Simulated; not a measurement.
# SiGeHO+ (singlet): one geometry, many settings

Aim: run SiGeHO+ (singlet) at one geometry under a spread of methods and options, and see what each costs and gives.

Method: the settings change from run to run; program: unnamed code, Gaussian basis.

30 further runs of the same task are left out: 19 that didn't finish, 11 set aside as unsound or not needed.

### 1 What is computed

The geometry is a PBE0/def2-TZVP stationary point (not a proven minimum) of the parent state, kept for this charge and spin. No spin-orbit coupling is included. The filled d shell of Ge may be among the frozen orbitals whatever the setting's name suggests; the logs give the count.

4 atoms, charge 1, spin multiplicity 1.

Atoms are counted from 1 here; the program's logs count them from 0.

Bond lengths: O1–Ge2 2.062 Å, O1–Si3 1.591 Å, Ge2–Si3 2.368 Å, Ge2–H4 1.554 Å. Angles: Ge2–O1–Si3 79.7°, O1–Ge2–Si3 41.4°, O1–Ge2–H4 92.1°, Si3–Ge2–H4 133.5°, O1–Si3–Ge2 58.9°.

### 2 HF/cc-pVDZ

File in.yaml:

```yaml
crystal:
  periodic: [false, false, false]
  atoms:
    - {symbol: O, position_ang: [0.000000, -1.068031, -0.912929]}
    - {symbol: Ge, position_ang: [0.000000, 0.103335, 0.783661]}
    - {symbol: Si, position_ang: [0.000000, 0.382114, -1.568288]}
    - {symbol: H, position_ang: [0.000000, -1.141224, 1.713723]}
basis:
  gaussian: {orbitals: cc-pVDZ}
total_charge: 1
magnetization: {spin_polarized: false}
hamiltonian: {xc: hf}
output: {forces: true, orbitals: {seedname: orbitals}}
```

Launch:

```console
dft run in.yaml --threads 1 --pin off --events-out ev --progress --plain --max-ram 2393MiB
```

What it wrote:

```text
Functional definition: HF
  name "HF"
  cite "Fock, Z. Phys. 61, 126 (1930) doi:10.1007/BF01340294"
  parent pbe
  exchange = exact_x
  correlation = 0
683 factors; integrals over basis functions are off by at most 1.2e-3 eV
mean field evaluation 1: about -66368.6558 eV, gradient 7.2e1 eV
mean field evaluation 2: about -66368.6803 eV, gradient 7.2e1 eV
mean field evaluation 4: about -66379.7263 eV, gradient 5.9e0 eV
mean field evaluation 8: about -66379.8836 eV, gradient 1.3e-1 eV
mean field evaluation 16: about -66370.2945 eV, gradient 5.8e0 eV
mean field -66379.88388335 eV, -2439.4157388118 hartree, gradient 1.4e-5 eV, S^2 0.000000; 0 other end points of the search recorded, 0 dependent functions left out
the calculation of the forces begins
reference -66379.88388335 eV, -2439.4157388118 hartree; 27, 27 occupied and 37, 37 virtual orbitals, 683 factors
Total energy: -66379.88388335 eV, -2439.4157388118 hartree
Atom 0 at     0.000000    -1.068031    -0.912929 Å, force     0.000000     1.820251     1.682065 eV/Å
Atom 1 at     0.000000     0.103335     0.783661 Å, force    -0.000000    -2.078584     1.709281 eV/Å
Atom 2 at     0.000000     0.382114    -1.568288 Å, force     0.000000    -0.026751    -3.289207 eV/Å
Atom 3 at     0.000000    -1.141224     1.713723 Å, force    -0.000000     0.285084    -0.102140 eV/Å
Dipole moment:    -0.000000     0.483338    -0.024093 e Å
```

Wall time 4.4 s (1 thread of AMD EPYC, shared host).

### 3 CCSD on RHF/STO-3G

in.yaml: that of step 2 with these lines changed.

```diff
@@ -8,6 +8,6 @@
 basis:
-  gaussian: {orbitals: cc-pVDZ}
+  gaussian: {orbitals: STO-3G}
 total_charge: 1
 magnetization: {spin_polarized: false}
-hamiltonian: {xc: hf}
-output: {forces: true, orbitals: {seedname: orbitals}}
+correlation: {method: ccsd, electrons: all}
+scf: {omitted_lower_state_checks: [cluster_reference]}
```

Same command.

What it wrote (excerpt; [...] marks lines left out):

```text
Functional definition: HF
  name "HF"
  cite "Fock, Z. Phys. 61, 126 (1930) doi:10.1007/BF01340294"
  parent pbe
[...]
359 factors; integrals over basis functions are off by at most 2.2e-5 eV
[...]
mean field -65621.68761463 eV, -2411.5525398602 hartree, gradient 2.1e-6 eV, S^2 0.000000; 0 other end points of the search recorded, 0 dependent functions left out; unrestricted orbitals would lower it
reference -65621.68761463 eV, -2411.5525398602 hartree; 27, 27 occupied and 6, 6 virtual orbitals, 359 factors
second order -4.52588267 eV of doubles, -0.00000000 eV of singles
cycle   1  -4.13397165 eV  change    3.9e-1 eV  update   1.9e-1
[...]
cycle  11  -4.83423903 eV  change    6.3e-5 eV  update   2.5e-5
WARN: the results are in doubt because among natural orbitals full CI differs from the method by -0.199 eV
Total energy: -65626.52185366 eV, -2411.7301948678 hartree
In doubt: among natural orbitals full CI differs from the method by -0.199 eV
Checks for a lower state left out: cluster_reference
```

Run time: 2.3 s. Hardware: 1 thread of AMD EPYC, shared host.

From the report: correlation -4.8342 eV; T1 0.019; largest double amplitude 0.10. The program marks this result as in doubt; its last lines say why.

### 4 BCCD on UHF/cc-pVDZ

in.yaml: that of step 3 with these lines changed.

```diff
@@ -8,6 +8,6 @@
 basis:
-  gaussian: {orbitals: STO-3G}
+  gaussian: {orbitals: cc-pVDZ}
 total_charge: 1
-magnetization: {spin_polarized: false}
-correlation: {method: ccsd, electrons: all}
-scf: {omitted_lower_state_checks: [cluster_reference]}
+magnetization: {spin_polarized: true, initial_magnetization: 0}
+correlation: {method: bccd, electrons: outside_noble_gas}
+scf: {lower_state_search: off}
```

Same command.

What it wrote (excerpt; [...] marks lines left out):

```text
Functional definition: HF
  name "HF"
  cite "Fock, Z. Phys. 61, 126 (1930) doi:10.1007/BF01340294"
  parent pbe
[...]
683 factors; integrals over basis functions are off by at most 1.2e-3 eV
[...]
mean field -66379.88388335 eV, -2439.4157388118 hartree, gradient 1.8e-6 eV, S^2 0.000000; 0 other end points of the search recorded, 0 dependent functions left out
20 core orbitals not correlated: weight in the atoms' cores, before any rotation towards them, 0.998 or more for the frozen orbitals, at most 0.002 for the correlated occupied ones
reference -66379.88388335 eV, -2439.4157388118 hartree; 7, 7 occupied and 37, 37 virtual orbitals, 683 factors
second order -9.29844057 eV of doubles, -0.00000000 eV of singles
cycle   1  -9.20879614 eV  change    9.0e-2 eV  update   1.4e-1
[...]
cycle  11  -9.81809986 eV  change   -1.9e-6 eV  update   1.5e-5
Total energy: -66389.70198321 eV, -2439.7765473268 hartree
Checks for a lower state left out: stability, starts, cluster_reference, orbital_swaps, neighbouring_geometries, increment
```

Run time: 7 s. Hardware: 1 thread of AMD EPYC, shared host.

From the report: ⟨S²⟩ of the determinant 0.000 (pure singlet: 0.00); correlation -9.8181 eV; largest double amplitude 0.09.

### 5 CCSD on RHF/cc-pVDZ

in.yaml: that of step 4 with these lines changed.

```diff
@@ -10,4 +10,5 @@
 total_charge: 1
-magnetization: {spin_polarized: true, initial_magnetization: 0}
-correlation: {method: bccd, electrons: outside_noble_gas}
-scf: {lower_state_search: off}
+magnetization: {spin_polarized: false}
+correlation: {method: ccsd, electrons: outside_noble_gas}
+scf: {lower_state_search: light}
+output: {forces: true}
```

Launched as before.

What it wrote (excerpt; [...] marks lines left out):

```text
Functional definition: HF
  name "HF"
  cite "Fock, Z. Phys. 61, 126 (1930) doi:10.1007/BF01340294"
  parent pbe
[...]
683 factors; integrals over basis functions are off by at most 1.2e-3 eV
[...]
mean field -66379.88388335 eV, -2439.4157388118 hartree, gradient 2.3e-6 eV, S^2 0.000000; 1 other end points of the search recorded, 0 dependent functions left out
20 core orbitals not correlated: weight in the atoms' cores, before any rotation towards them, 0.998 or more for the frozen orbitals, at most 0.002 for the correlated occupied ones
reference -66379.88388335 eV, -2439.4157388118 hartree; 7, 7 occupied and 37, 37 virtual orbitals, 683 factors
second order -9.29844050 eV of doubles, -0.00000000 eV of singles
cycle   1  -9.24650347 eV  change    5.2e-2 eV  update   1.4e-1
[...]
cycle  12  -9.86985572 eV  change   -1.2e-5 eV  update   3.5e-6
[...]
Total energy: -66389.75373907 eV, -2439.7784493194 hartree
Atom 0 at     0.000000    -1.068031    -0.912929 Å, force    -0.000000    -0.309337     1.827484 eV/Å
Atom 1 at     0.000000     0.103335     0.783661 Å, force     0.000000    -1.142419     1.604349 eV/Å
Atom 2 at     0.000000     0.382114    -1.568288 Å, force     0.000000     1.519233    -3.440840 eV/Å
Atom 3 at     0.000000    -1.141224     1.713723 Å, force    -0.000000    -0.067477     0.009007 eV/Å
Dipole moment:    -0.000000     0.396619    -0.084287 e Å
```

Run time: 11 s. Hardware: 1 thread of AMD EPYC, shared host.

From the report: correlation -9.8699 eV; T1 0.026; largest double amplitude 0.10.

### 6 HF/cc-pVDZ

in.yaml: that of step 5 with these lines changed.

```diff
@@ -10,5 +10,5 @@
 total_charge: 1
-magnetization: {spin_polarized: false}
-correlation: {method: ccsd, electrons: outside_noble_gas}
-scf: {lower_state_search: light}
-output: {forces: true}
+magnetization: {spin_polarized: true, initial_magnetization: 0}
+hamiltonian: {xc: hf}
+accuracy: high
+output: {orbitals: {seedname: orbitals}}
```

Launched as before.

What it wrote (excerpt; [...] marks lines left out):

```text
Functional definition: HF
  name "HF"
  cite "Fock, Z. Phys. 61, 126 (1930) doi:10.1007/BF01340294"
  parent pbe
[...]
1358 factors; integrals over basis functions are off by at most 4.4e-9 eV
[...]
mean field -66379.88414337 eV, -2439.4157483673 hartree, gradient 4.3e-8 eV, S^2 0.000000; 4 other end points of the search recorded, 0 dependent functions left out
reference -66379.88414337 eV, -2439.4157483673 hartree; 27, 27 occupied and 37, 37 virtual orbitals, 1358 factors
Total energy: -66379.88414337 eV, -2439.4157483673 hartree
```

Wall time 24 s (1 thread of AMD EPYC, shared host).

From the report: ⟨S²⟩ of the determinant 0.000 (pure singlet: 0.00).

### 7 CCSD on RHF/cc-pVDZ

in.yaml: that of step 6 with these lines changed.

```diff
@@ -10,5 +10,5 @@
 total_charge: 1
-magnetization: {spin_polarized: true, initial_magnetization: 0}
-hamiltonian: {xc: hf}
-accuracy: high
-output: {orbitals: {seedname: orbitals}}
+magnetization: {spin_polarized: false}
+correlation: {method: ccsd, electrons: outside_noble_gas}
+scf: {omitted_lower_state_checks: [cluster_reference]}
+output: {forces: true}
```

Same command.

What it wrote (excerpt; [...] marks lines left out):

```text
Functional definition: HF
  name "HF"
  cite "Fock, Z. Phys. 61, 126 (1930) doi:10.1007/BF01340294"
  parent pbe
[...]
683 factors; integrals over basis functions are off by at most 1.2e-3 eV
[...]
mean field -66379.88388335 eV, -2439.4157388118 hartree, gradient 2.3e-6 eV, S^2 0.000000; 1 other end points of the search recorded, 0 dependent functions left out
20 core orbitals not correlated: weight in the atoms' cores, before any rotation towards them, 0.998 or more for the frozen orbitals, at most 0.002 for the correlated occupied ones
reference -66379.88388335 eV, -2439.4157388118 hartree; 7, 7 occupied and 37, 37 virtual orbitals, 683 factors
second order -9.29844050 eV of doubles, -0.00000000 eV of singles
cycle   1  -9.24650347 eV  change    5.2e-2 eV  update   1.4e-1
[...]
cycle  12  -9.86985572 eV  change   -1.2e-5 eV  update   3.5e-6
[...]
Total energy: -66389.75373907 eV, -2439.7784493194 hartree
Atom 0 at     0.000000    -1.068031    -0.912929 Å, force    -0.000000    -0.309337     1.827484 eV/Å
Atom 1 at     0.000000     0.103335     0.783661 Å, force     0.000000    -1.142419     1.604349 eV/Å
Atom 2 at     0.000000     0.382114    -1.568288 Å, force     0.000000     1.519233    -3.440840 eV/Å
Atom 3 at     0.000000    -1.141224     1.713723 Å, force    -0.000000    -0.067477     0.009007 eV/Å
Dipole moment:    -0.000000     0.396619    -0.084287 e Å
Checks for a lower state left out: cluster_reference
```

Run time: 10 s. Hardware: 1 thread of AMD EPYC, shared host.

From the report: correlation -9.8699 eV; T1 0.026; largest double amplitude 0.10.

### 8 CCSD(T)/cc-pVDZ

in.yaml: that of step 7 with these lines changed.

```diff
@@ -10,5 +10,4 @@
 total_charge: 1
-magnetization: {spin_polarized: false}
-correlation: {method: ccsd, electrons: outside_noble_gas}
-scf: {omitted_lower_state_checks: [cluster_reference]}
-output: {forces: true}
+magnetization: {spin_polarized: true, initial_magnetization: 0}
+hamiltonian: {xc: {name: r2SCAN}}
+correlation: {method: ccsd_t, electrons: outside_noble_gas}
```

Launched as before.

What it wrote (excerpt; [...] marks lines left out):

```text
Functional definition: r2SCAN
  name "r2SCAN"
  cite "Furness, Kaplan, Ning, Perdew & Sun, J. Phys. Chem. Lett. 11, 8208 (2020) doi:10.1021/acs.jpclett.0c02405"
  cite "Furness, Kaplan, Ning, Perdew & Sun, J. Phys. Chem. Lett. 11, 9248 (2020) doi:10.1021/acs.jpclett.0c03077"
  parent r2scan
[...]
683 factors; integrals over basis functions are off by at most 1.2e-3 eV
[...]
mean field -66447.56422726 eV, -2441.9029455752 hartree, gradient 1.7e-6 eV, S^2 0.000000; 2 other end points of the search recorded, 0 dependent functions left out
20 core orbitals not correlated: weight in the atoms' cores, before any rotation towards them, 0.998 or more for the frozen orbitals, at most 0.002 for the correlated occupied ones
reference -66379.01089992 eV, -2439.3836572624 hartree; 7, 7 occupied and 37, 37 virtual orbitals, 683 factors
second order -10.14711114 eV of doubles, -0.48543143 eV of singles
cycle   1  -9.62399918 eV  change    9.9e-1 eV  update   1.8e-1
[...]
cycle  11  -10.42503494 eV  change    3.9e-6 eV  update   7.9e-6
perturbative correction -0.50748547 eV, -0.0186497472 hartree
Total energy: -66389.94342033 eV, -2439.7854199772 hartree
```

Wall time 23 s (1 thread of AMD EPYC, shared host).

From the report: ⟨S²⟩ of the determinant 0.000 (pure singlet: 0.00); correlation -10.9325 eV; T1 0.019; largest double amplitude 0.09. The orbitals are Kohn-Sham ones, so correlation energy and T1 don't compare with those on Hartree-Fock orbitals.

### 9 CISD/def2-SVP

File in.yaml:

```yaml
crystal:
  periodic: [false, false, false]
  atoms:
    - {symbol: O, position_ang: [0.000000, -1.068031, -0.912929]}
    - {symbol: Ge, position_ang: [0.000000, 0.103335, 0.783661]}
    - {symbol: Si, position_ang: [0.000000, 0.382114, -1.568288]}
    - {symbol: H, position_ang: [0.000000, -1.141224, 1.713723]}
basis:
  gaussian: {orbitals: def2-SVP}
total_charge: 1
correlation: {active_space: {ras: {orbitals: [7, 0, 42], electrons: 14, max_holes: 2, max_particles: 2}, fixed_orbitals: true}}
scf: {lower_state_search: light}
```

The command is unchanged.

What it wrote:

```text
Functional definition: HF
  name "HF"
  cite "Fock, Z. Phys. 61, 126 (1930) doi:10.1007/BF01340294"
  parent pbe
  exchange = exact_x
  correlation = 0
658 factors; integrals over basis functions are off by at most 1.3e-3 eV
mean field evaluation 1: about -66358.2225 eV, gradient 7.1e1 eV
mean field evaluation 2: about -66358.2358 eV, gradient 7.1e1 eV
mean field evaluation 4: about -66369.1186 eV, gradient 6.0e0 eV
mean field evaluation 8: about -66369.2762 eV, gradient 6.2e-1 eV
mean field evaluation 16: about -66351.2079 eV, gradient 1.4e1 eV
mean field evaluation 32: about -66351.2079 eV, gradient 1.4e1 eV
mean field -66369.27858071 eV, -2439.0260011284 hartree, gradient 5.7e-6 eV, S^2 0.000000; 4 other end points of the search recorded, 0 dependent functions left out
reference -66369.27858071 eV, -2439.0260011284 hartree; 27, 27 occupied and 42, 42 virtual orbitals, 658 factors
state -66378.03790665 eV, -2439.3479004192 hartree
Total energy: -66378.03790665 eV, -2439.3479004192 hartree
```

Wall time 10 s (1 thread of AMD EPYC, shared host).

From the report: 64,807 determinants.

### 10 BCCD on UHF/cc-pVDZ

File in.yaml:

```yaml
crystal:
  periodic: [false, false, false]
  atoms:
    - {symbol: O, position_ang: [0.000000, -1.068031, -0.912929]}
    - {symbol: Ge, position_ang: [0.000000, 0.103335, 0.783661]}
    - {symbol: Si, position_ang: [0.000000, 0.382114, -1.568288]}
    - {symbol: H, position_ang: [0.000000, -1.141224, 1.713723]}
basis:
  gaussian: {orbitals: cc-pVDZ}
total_charge: 1
magnetization: {spin_polarized: true, initial_magnetization: 0}
correlation: {method: bccd, electrons: outside_noble_gas}
scf: {lower_state_search: full}
output: {forces: true}
```

Launched as before.

What it wrote (excerpt; [...] marks lines left out):

```text
Functional definition: HF
  name "HF"
  cite "Fock, Z. Phys. 61, 126 (1930) doi:10.1007/BF01340294"
  parent pbe
[...]
683 factors; integrals over basis functions are off by at most 1.2e-3 eV
[...]
mean field -66379.88388335 eV, -2439.4157388118 hartree, gradient 1.8e-6 eV, S^2 0.000000; 8 other end points of the search recorded, 0 dependent functions left out
determinant -66379.88388335 eV, -2439.4157388118 hartree, with singles and doubles -66389.75382251 eV, -2439.7784523858 hartree
determinant -66377.66930498 eV, -2439.3343545577 hartree, with singles and doubles -66387.20468396 eV, -2439.6847732721 hartree
20 core orbitals not correlated: weight in the atoms' cores, before any rotation towards them, 0.998 or more for the frozen orbitals, at most 0.002 for the correlated occupied ones
reference -66379.88388335 eV, -2439.4157388118 hartree; 7, 7 occupied and 37, 37 virtual orbitals, 683 factors
second order -9.29844057 eV of doubles, -0.00000000 eV of singles
cycle   1  -9.79979175 eV  change    7.0e-2 eV  update   2.6e-2
[...]
cycle  13  -9.81811348 eV  change    3.9e-7 eV  update   2.1e-7
[...]
Total energy: -66389.70199683 eV, -2439.7765478271 hartree
Atom 0 at     0.000000    -1.068031    -0.912929 Å, force     0.000000    -0.167434     1.823350 eV/Å
Atom 1 at     0.000000     0.103335     0.783661 Å, force     0.000000    -1.182337     1.583162 eV/Å
Atom 2 at     0.000000     0.382114    -1.568288 Å, force     0.000000     1.413424    -3.415676 eV/Å
Atom 3 at     0.000000    -1.141224     1.713723 Å, force     0.000000    -0.063653     0.009165 eV/Å
Dipole moment:    -0.000000     0.401315    -0.082967 e Å
```

It took 54 s on 1 thread of AMD EPYC, shared host; peak memory 0.27 GiB.

From the report: ⟨S²⟩ of the determinant 0.000 (pure singlet: 0.00); correlation -9.8181 eV; largest double amplitude 0.09.

### 11 All runs side by side

Where basis and cores are those of an earlier RCCSDT(Q)/cc-pVDZ run (-66390.2576 eV), and the state is the same kind, the miss against it is given. † marks a result that the program doubts.

```
                               level         correlated  functions  energy (eV)  from RCCSDT(Q) (meV)   time
                          HF/cc-pVDZ                            64  -66379.8839               10373.7  4.4 s
                CCSD on RHF/STO-3G †                all         33  -65626.5219                        2.3 s
                 BCCD on UHF/cc-pVDZ  outside noble gas         64  -66389.7020                 555.6    7 s
                 CCSD on RHF/cc-pVDZ  outside noble gas         64  -66389.7537                 503.8   11 s
                          HF/cc-pVDZ                            64  -66379.8841               10373.4   24 s
                 CCSD on RHF/cc-pVDZ  outside noble gas         64  -66389.7537                 503.8   10 s
CCSD(T)/cc-pVDZ (on r2SCAN orbitals)  outside noble gas         64  -66389.9434                 314.2   23 s
                       CISD/def2-SVP  outside noble gas         69  -66378.0379                         10 s
                 BCCD on UHF/cc-pVDZ  outside noble gas         64  -66389.7020                 555.6   54 s
```

### 12 What came out

```
quantity                        value
    runs                            9
quickest  CCSD on RHF/STO-3G †, 2.3 s
 slowest    BCCD on UHF/cc-pVDZ, 54 s
```

What this shows: Total energies in different bases, with other cores or another treatment of relativity can't be set against each other. BCCD on UHF/cc-pVDZ took 24 times as long as CCSD on RHF/STO-3G †; the jobs differ in more than the method. Among the correlated runs with a miss given, it spans +314 to +556 meV. Hartree-Fock, CASSCF and CASCI lack dynamic correlation by design. Cores frozen from Kohn-Sham orbitals shift the total energy.
